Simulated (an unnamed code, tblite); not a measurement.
**Si(amdMe)2 (C8H18N4Si): spin-state energies by level**

Is the singlet the ground state of Si(amdMe)2 (C8H18N4Si)? Other spin states are computed and compared level by level.

The runs use the unnamed code, Gaussian basis; as each input shows.

Plan: triplet, at the geometry of the singlet (GFN1-xTB, GFN2-xTB, PBE0-D4/def2-TZVP, PBE-D4/def2-TZVP, r2SCAN-D4/def2-TZVP); the singlet's energies come from earlier runs.

## 1. The structure

The geometry is that of the singlet, from an earlier relaxation (PBE-D4/def2-SVP).

31 atoms, charge 0, spin multiplicity 1.

Bond lengths: Si1–N2 2.112 Å, Si1–N6 1.899 Å, Si1–N17 2.112 Å, Si1–N21 1.899 Å, N2–C3 1.438 Å, N2–C4 1.328 Å, C3–H8 1.116 Å, C3–H9 1.109 Å, C3–H10 1.116 Å, C4–C5 1.502 Å, C4–N6 1.347 Å, C5–H11 1.112 Å, C5–H12 1.106 Å, C5–H13 1.108 Å, N6–C7 1.436 Å, C7–H14 1.106 Å, C7–H15 1.115 Å, C7–H16 1.115 Å and more. Angles: N2–Si1–N6 65.3°, N2–Si1–N17 141.3°, N2–Si1–N21 90.5°, N6–Si1–N17 90.5°, N6–Si1–N21 103.8°, N17–Si1–N21 65.3°, Si1–N2–C3 140.6°, Si1–N2–C4 88.0°, C3–N2–C4 124.5°, N2–C3–H8 114.1°, N2–C3–H9 109.1°, N2–C3–H10 112.4°, H8–C3–H9 106.8°, H8–C3–H10 107.1°, H9–C3–H10 106.9°, N2–C4–C5 127.0°, N2–C4–N6 108.5°, C5–C4–N6 124.2° and more.

## 2. Triplet at the fixed geometry, GFN1-xTB

Tight binding, by tblite at 300 K electronic temperature and without a spin-polarisation term:

```python
tblite.interface.Calculator('GFN1-xTB', numbers, positions, charge=0, uhf=2).singlepoint()
```

Energy -1119.7247 eV.

## 3. Triplet at the fixed geometry, GFN2-xTB

Tight binding, by tblite at 300 K electronic temperature and without a spin-polarisation term:

```python
tblite.interface.Calculator('GFN2-xTB', numbers, positions, charge=0, uhf=2).singlepoint()
```

Energy -1078.4317 eV.

## 4. Triplet at the fixed geometry, PBE0-D4/def2-TZVP

in.yaml

```yaml
crystal:
  periodic: [false, false, false]
  atoms:
    - {symbol: Si, position_ang: [-0.731510, -0.956154, -0.000564]}
    - {symbol: N, position_ang: [-0.278802, -0.421994, 1.992373]}
    - {symbol: C, position_ang: [-0.864266, -0.434200, 3.305897]}
    - {symbol: C, position_ang: [0.991145, -0.711505, 1.731667]}
    - {symbol: C, position_ang: [2.091617, -0.933869, 2.729487]}
    - {symbol: N, position_ang: [1.123483, -0.899123, 0.403936]}
    - {symbol: C, position_ang: [2.343208, -1.173730, -0.302481]}
    - {symbol: H, position_ang: [-0.662965, -1.365769, 3.886655]}
    - {symbol: H, position_ang: [-1.965966, -0.346976, 3.213401]}
    - {symbol: H, position_ang: [-0.522699, 0.423673, 3.932153]}
    - {symbol: H, position_ang: [2.246458, -2.021247, 2.903660]}
    - {symbol: H, position_ang: [1.859321, -0.461945, 3.702282]}
    - {symbol: H, position_ang: [3.051835, -0.524083, 2.358387]}
    - {symbol: H, position_ang: [2.107466, -1.306557, -1.375318]}
    - {symbol: H, position_ang: [2.859157, -2.097787, 0.049538]}
    - {symbol: H, position_ang: [3.075242, -0.335824, -0.230775]}
    - {symbol: N, position_ang: [-0.332940, -0.377473, -1.992637]}
    - {symbol: C, position_ang: [-0.186839, -0.943086, -3.306704]}
    - {symbol: C, position_ang: [-0.945140, 0.771996, -1.731380]}
    - {symbol: C, position_ang: [-1.447581, 1.776106, -2.729127]}
    - {symbol: N, position_ang: [-1.161788, 0.849442, -0.403664]}
    - {symbol: C, position_ang: [-1.749894, 1.952533, 0.303133]}
    - {symbol: H, position_ang: [-1.132182, -0.971977, -3.899202]}
    - {symbol: H, position_ang: [0.164570, -1.990883, -3.214009]}
    - {symbol: H, position_ang: [0.569918, -0.400800, -3.921712]}
    - {symbol: H, position_ang: [-2.534833, 1.632372, -2.913485]}
    - {symbol: H, position_ang: [-0.922178, 1.683780, -3.697910]}
    - {symbol: H, position_ang: [-1.315306, 2.809645, -2.352591]}
    - {symbol: H, position_ang: [-1.809797, 1.691784, 1.376738]}
    - {symbol: H, position_ang: [-2.779959, 2.201719, -0.044628]}
    - {symbol: H, position_ang: [-1.138796, 2.881931, 0.226889]}
basis:
  gaussian: {orbitals: def2-TZVP, fitting: {mean_field: def2-universal-jkfit}}
magnetization: {spin_polarized: true, initial_magnetization: 2}
hamiltonian: {xc: pbe0, dispersion: d4}
scf: {omitted_lower_state_checks: [starts]}
output: {orbitals: {seedname: orbitals}}
```

Launch:

```sh
dft run in.yaml --threads 2 --pin off --events-out ev --progress --plain --max-ram 32768MiB --backend cuda --devices 0, --max-vram 18GiB
```

Standard output:

```text
Functional definition: PBE0
  name "PBE0"
  cite "Adamo & Barone, J. Chem. Phys. 110, 6158 (1999) doi:10.1063/1.478522"
  cite "Perdew, Burke & Ernzerhof, Phys. Rev. Lett. 77, 3865 (1996) doi:10.1103/PhysRevLett.77.3865"
  parent pbe
  parameter a = 0.25
  parameter kappa = 0.804
  parameter beta = 0.06672455060314922
  exchange = (1 - a)*pbe_x(kappa = kappa, mu = beta*pi^2/3) + a*exact_x
  correlation = pbe_c(beta = beta)
these checks for a lower state are left out or cut short: starts
1360 factors; integrals over basis functions are off by at most 4.0e-1 eV
mean field evaluation 1: about -22382.1516 eV, gradient 7.6e1 eV
mean field evaluation 2: about -22331.3779 eV, gradient 1.2e2 eV
mean field evaluation 4: about -22409.0162 eV, gradient 8.9e0 eV
mean field evaluation 8: about -22409.3909 eV, gradient 4.2e-1 eV
mean field evaluation 16: about -22409.3884 eV, gradient 1.4e-2 eV
mean field -22409.38841155 eV, -823.5298344954 hartree, gradient 4.9e-5 eV, S^2 2.012179; 0 other end points of the search recorded, 0 dependent functions left out
reference -22409.38846676 eV, -823.5298365245 hartree; 55, 53 occupied and 462, 464 virtual orbitals, 1360 factors
Total energy: -22410.21973771 eV, -823.5603851683 hartree
Checks for a lower state left out: starts
```

Wall time 14 s (1 × H100 (card shared with other runs) with 2 threads of AMD EPYC 7R13, shared host); peak host memory 1.1 GiB.

HOMO -1.62 eV, LUMO -2.77 eV (over both spins; with the spin held, an empty level of the minority spin lies below the top filled one); ⟨S²⟩ 2.012 (pure: 2.00).

## 5. Triplet at the fixed geometry, PBE-D4/def2-TZVP

start.molden holds the orbitals of an earlier run on this state, given as this run's starting guess.

Edit in.yaml of step 4 so:

```diff
@@ -35,5 +35,5 @@
 basis:
-  gaussian: {orbitals: def2-TZVP, fitting: {mean_field: def2-universal-jkfit}}
+  gaussian: {orbitals: def2-TZVP, fitting: {mean_field: def2-universal-jkfit}, initial_orbitals: start.molden}
 magnetization: {spin_polarized: true, initial_magnetization: 2}
-hamiltonian: {xc: pbe0, dispersion: d4}
+hamiltonian: {xc: pbe, dispersion: d4}
 scf: {omitted_lower_state_checks: [starts]}
```

The command is unchanged.

Standard output:

```text
Functional definition: PBE
  name "PBE"
  cite "Perdew, Burke & Ernzerhof, Phys. Rev. Lett. 77, 3865 (1996) doi:10.1103/PhysRevLett.77.3865"
  parent pbe
  parameter kappa = 0.804
  parameter beta = 0.06672455060314922
  exchange = pbe_x(kappa = kappa, mu = beta*pi^2/3)
  correlation = pbe_c(beta = beta)
these checks for a lower state are left out or cut short: starts
1360 factors; integrals over basis functions are off by at most 4.0e-1 eV
mean field evaluation 1: about -22407.3567 eV, gradient 1.1e1 eV
mean field evaluation 2: about -22407.6531 eV, gradient 3.4e-1 eV
mean field evaluation 4: about -22407.6483 eV, gradient 2.2e-2 eV
mean field evaluation 8: about -22407.6483 eV, gradient 2.1e-5 eV
mean field -22407.64827804 eV, -823.4658857684 hartree, gradient 2.1e-5 eV, S^2 2.006878; 0 other end points of the search recorded, 0 dependent functions left out
reference -22407.64835235 eV, -823.4658884994 hartree; 55, 53 occupied and 462, 464 virtual orbitals, 1360 factors
Total energy: -22408.60903167 eV, -823.5011928130 hartree
Checks for a lower state left out: starts
```

Run time: 11 s. Hardware: 1 × H100 (card shared with other runs) with 2 threads of AMD EPYC 7R13, shared host; peak host memory 1 GiB.

HOMO -1.11 eV, LUMO -3.73 eV (over both spins; with the spin held, an empty level of the minority spin lies below the top filled one); ⟨S²⟩ 2.007 (pure: 2.00).

## 6. Triplet at the fixed geometry, r2SCAN-D4/def2-TZVP

Edit in.yaml of step 5 so:

```diff
@@ -37,3 +37,3 @@
 magnetization: {spin_polarized: true, initial_magnetization: 2}
-hamiltonian: {xc: pbe, dispersion: d4}
+hamiltonian: {xc: r2scan, dispersion: d4}
 scf: {omitted_lower_state_checks: [starts]}
```

Same command.

Standard output:

```text
Functional definition: r2SCAN
  name "r2SCAN"
  cite "Furness, Kaplan, Ning, Perdew & Sun, J. Phys. Chem. Lett. 11, 8208 (2020) doi:10.1021/acs.jpclett.0c02405"
  cite "Furness, Kaplan, Ning, Perdew & Sun, J. Phys. Chem. Lett. 11, 9248 (2020) doi:10.1021/acs.jpclett.0c03077"
  parent r2scan
  parameter k0 = 0.174
  parameter k1 = 0.065
  parameter a1 = 4.9479
  exchange = r2scan_x(k0 = k0, k1 = k1, a1 = a1)
  correlation = r2scan_c
these checks for a lower state are left out or cut short: starts
1360 factors; integrals over basis functions are off by at most 4.0e-1 eV
mean field evaluation 1: about -22420.9622 eV, gradient 6.0e0 eV
mean field evaluation 2: about -22421.0680 eV, gradient 1.2e-1 eV
mean field evaluation 4: about -22421.0780 eV, gradient 2.6e-3 eV
mean field -22421.07798962 eV, -823.9594185659 hartree, gradient 6.3e-5 eV, S^2 2.016459; 0 other end points of the search recorded, 0 dependent functions left out
reference -22421.07801355 eV, -823.9594194454 hartree; 55, 53 occupied and 462, 464 virtual orbitals, 1360 factors
Total energy: -22421.36029285 eV, -823.9697930183 hartree
Checks for a lower state left out: starts
```

Wall time 14 s (1 × H100 (card shared with other runs) with 2 threads of AMD EPYC 7R13, shared host); peak host memory 1.2 GiB.

Report: HOMO -1.19 eV, LUMO -3.20 eV (over both spins; with the spin held, an empty level of the minority spin lies below the top filled one); ⟨S²⟩ 2.016 (pure: 2.00).

## 7. Triplet less singlet, vertical

The singlet's energies are those of its earlier runs, whose logs aren't repeated here.

| level | triplet less singlet, vertical (kJ/mol) | time |
| --- | --- | --- |
| GFN1-xTB | +298.8 | – |
| GFN2-xTB | +281.8 | – |
| PBE-D4/def2-TZVP | +288.0 | 18 s |
| r2SCAN-D4/def2-TZVP | +282.9 | 19 s |
| PBE0-D4/def2-TZVP | +306.6 | 21 s |

Times add the two runs. Tight binding without a spin term can't rank spin states.

## 8. What came out

```
                                                quantity                                          value
triplet less singlet, vertical, functionals in def2-TZVP  +282.9 (r2SCAN-D4) to +306.6 kJ/mol (PBE0-D4)
```

What this shows: All functionals put the triplet above the singlet, over a spread of 23.7 kJ/mol. The checks for a lower triplet were left out, so another state of that spin may lie lower. These are electronic energies, without zero-point motion, entropy or surroundings.
